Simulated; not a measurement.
Geometry optimisation, DFT PBEsol, scalar-relativistic, plane waves, PAW.

The input (input.yaml):

```yaml
crystal:
  lattice:
    - [5.7974, 0.0, 0.0]
    - [-2.8987, 5.020696, 0.0]
    - [0.0, 0.0, 20.07375]
  atoms:
    - { symbol: W, position: [0.0, 0.0, 0.0498163] }
    - { symbol: C, position: [0.33333333, 0.16666666, 0.12029392] }
    - { symbol: W, position: [0.0, 0.0, 0.19077153] }
    - { symbol: C, position: [0.33333333, 0.16666666, 0.26124914] }
    - { symbol: W, position: [0.0, 0.0, 0.33172676] }
    - { symbol: C, position: [0.33333333, 0.16666666, 0.40220437] }
    - { symbol: W, position: [-2.0e-08, 0.49999997, 0.0498163] }
    - { symbol: C, position: [0.33333331, 0.66666662, 0.12029392] }
    - { symbol: W, position: [-2.0e-08, 0.49999997, 0.19077153] }
    - { symbol: C, position: [0.33333331, 0.66666662, 0.26124914] }
    - { symbol: W, position: [-2.0e-08, 0.49999997, 0.33172676] }
    - { symbol: C, position: [0.33333331, 0.66666662, 0.40220437] }
    - { symbol: W, position: [0.5, 0.0, 0.0498163] }
    - { symbol: C, position: [0.83333333, 0.16666666, 0.12029392] }
    - { symbol: W, position: [0.5, 0.0, 0.19077153] }
    - { symbol: C, position: [0.83333333, 0.16666666, 0.26124914] }
    - { symbol: W, position: [0.5, 0.0, 0.33172676] }
    - { symbol: C, position: [0.83333333, 0.16666666, 0.40220437] }
    - { symbol: W, position: [0.49999998, 0.49999997, 0.0498163] }
    - { symbol: C, position: [0.83333331, 0.66666662, 0.12029392] }
    - { symbol: W, position: [0.49999998, 0.49999997, 0.19077153] }
    - { symbol: C, position: [0.83333331, 0.66666662, 0.26124914] }
    - { symbol: W, position: [0.49999998, 0.49999997, 0.33172676] }
    - { symbol: C, position: [0.83333331, 0.66666662, 0.40220437] }
    - { symbol: B, position: [0.33333332, 0.41666664, 0.44952986] }
    - { symbol: F, position: [0.16666664, 0.83333328, 0.40618968] }
    - { symbol: F, position: [0.58624509, 0.59865557, 0.46928202] }
    - { symbol: F, position: [0.15134913, 0.48759585, 0.46928202] }
basis:
  ecutwfc: 420.0
kpoints:
  mp_grid: { grid: [3, 3, 1] }
hamiltonian:
  xc: pbesol
  pseudopotentials: { kind: paw, paw: { folder: soft_1 } }
scf:
  occupations: { method: fermi_dirac, width: 0.05 }
  lower_state_search: "off"
relax:
  f_tol: 0.03
  max_steps: 60
  adjacent_minimum: "off"
  constraints: [{ sites: [0, 1, 6, 7, 12, 13, 18, 19] }]
output:
  write_density: true
  write_potential: true
  elf: true
  volumetric_format: npy
```

Launched with:

```bash
$ dft run input.yaml --threads 4 --pin off --max-ram 10240MiB --backend cpu --events-out ev --progress --plain --runs-dir out
```

Where does it end, and by what steps?

It converged. The force dipped under the threshold on the way, but the program's further checks kept it going. Limits of this set-up: coarse k mesh, thin slab, slab without dipole correction, no dispersion correction for a molecule that may bind weakly, PAW files made for another functional, a typed lattice constant that wasn't relaxed here. After 28 steps the energy has fallen by 14.045 eV; F27 moved furthest, 2.89 Å. Parted: W5–F26 (2.24 → 3.09 Å), W11–F26 (2.24 → 3.04 Å), C12–B25 (1.73 → 3.30 Å), W17–F26 (2.24 → 4.19 Å).

```csv
step,energy less start (eV),largest force component (eV/Å),accepted
0,0.0000,6.496,yes
1,-4.5956,4.633,yes
2,-6.8026,3.606,yes
3,-8.0499,2.611,yes
4,-8.9406,2.066,yes
5,-9.7564,1.829,yes
6,-10.4257,1.630,yes
7,-11.1663,2.243,yes
8,-12.0076,2.717,yes
9,-12.5332,2.614,yes
10,-12.4906,7.399,no
11,-12.8789,1.458,yes
12,-13.0700,0.854,yes
13,-13.2764,0.554,yes
14,-13.4664,0.694,yes
15,-13.6017,0.628,yes
16,-13.7221,0.407,yes
17,-13.8183,0.336,yes
18,-13.8955,0.300,yes
19,-13.9522,0.348,yes
20,-13.9549,0.965,yes
21,-14.0211,0.309,yes
22,-14.0381,0.084,yes
23,-14.0435,0.032,yes
24,-14.0442,0.013,yes
25,-14.0444,0.054,yes
26,-14.0445,0.039,yes
27,-14.0446,0.039,yes
28,-14.0447,0.020,yes
```

```xyz
28
Lattice="5.7974 0.0000 0.0000 -2.8987 5.0207 0.0000 0.0000 0.0000 20.0738" Properties=species:S:1:pos:R:3
W 0.000 0.000 1.000
C 1.449 0.837 2.415
W -0.001 -0.001 3.828
C 1.454 0.834 5.199
W 0.021 0.011 6.673
C 1.447 0.837 7.926
W -1.449 2.510 1.000
C 0.000 3.347 2.415
W -1.451 2.511 3.824
C -0.007 3.347 5.186
W -1.436 2.503 6.701
C 0.052 3.316 7.790
W 2.899 0.000 1.000
C 4.348 0.837 2.415
W 2.899 0.000 3.827
C 4.344 0.843 5.185
W 2.903 -0.002 6.710
C 4.402 0.807 7.790
W 1.449 2.510 1.000
C 2.899 3.347 2.415
W 1.450 2.511 3.829
C 2.905 3.343 5.210
W 1.451 2.488 6.675
C 2.880 3.360 7.923
B 1.449 0.847 9.484
F -2.857 3.328 9.255
F 2.434 0.329 10.199
F 0.442 1.389 10.152
```

Whether the end is a true minimum wasn't checked by a vibrational analysis.

The run took 7.9 min on 4 threads of Arm Neoverse V1, on a shared host, peak memory 2.1 GiB.
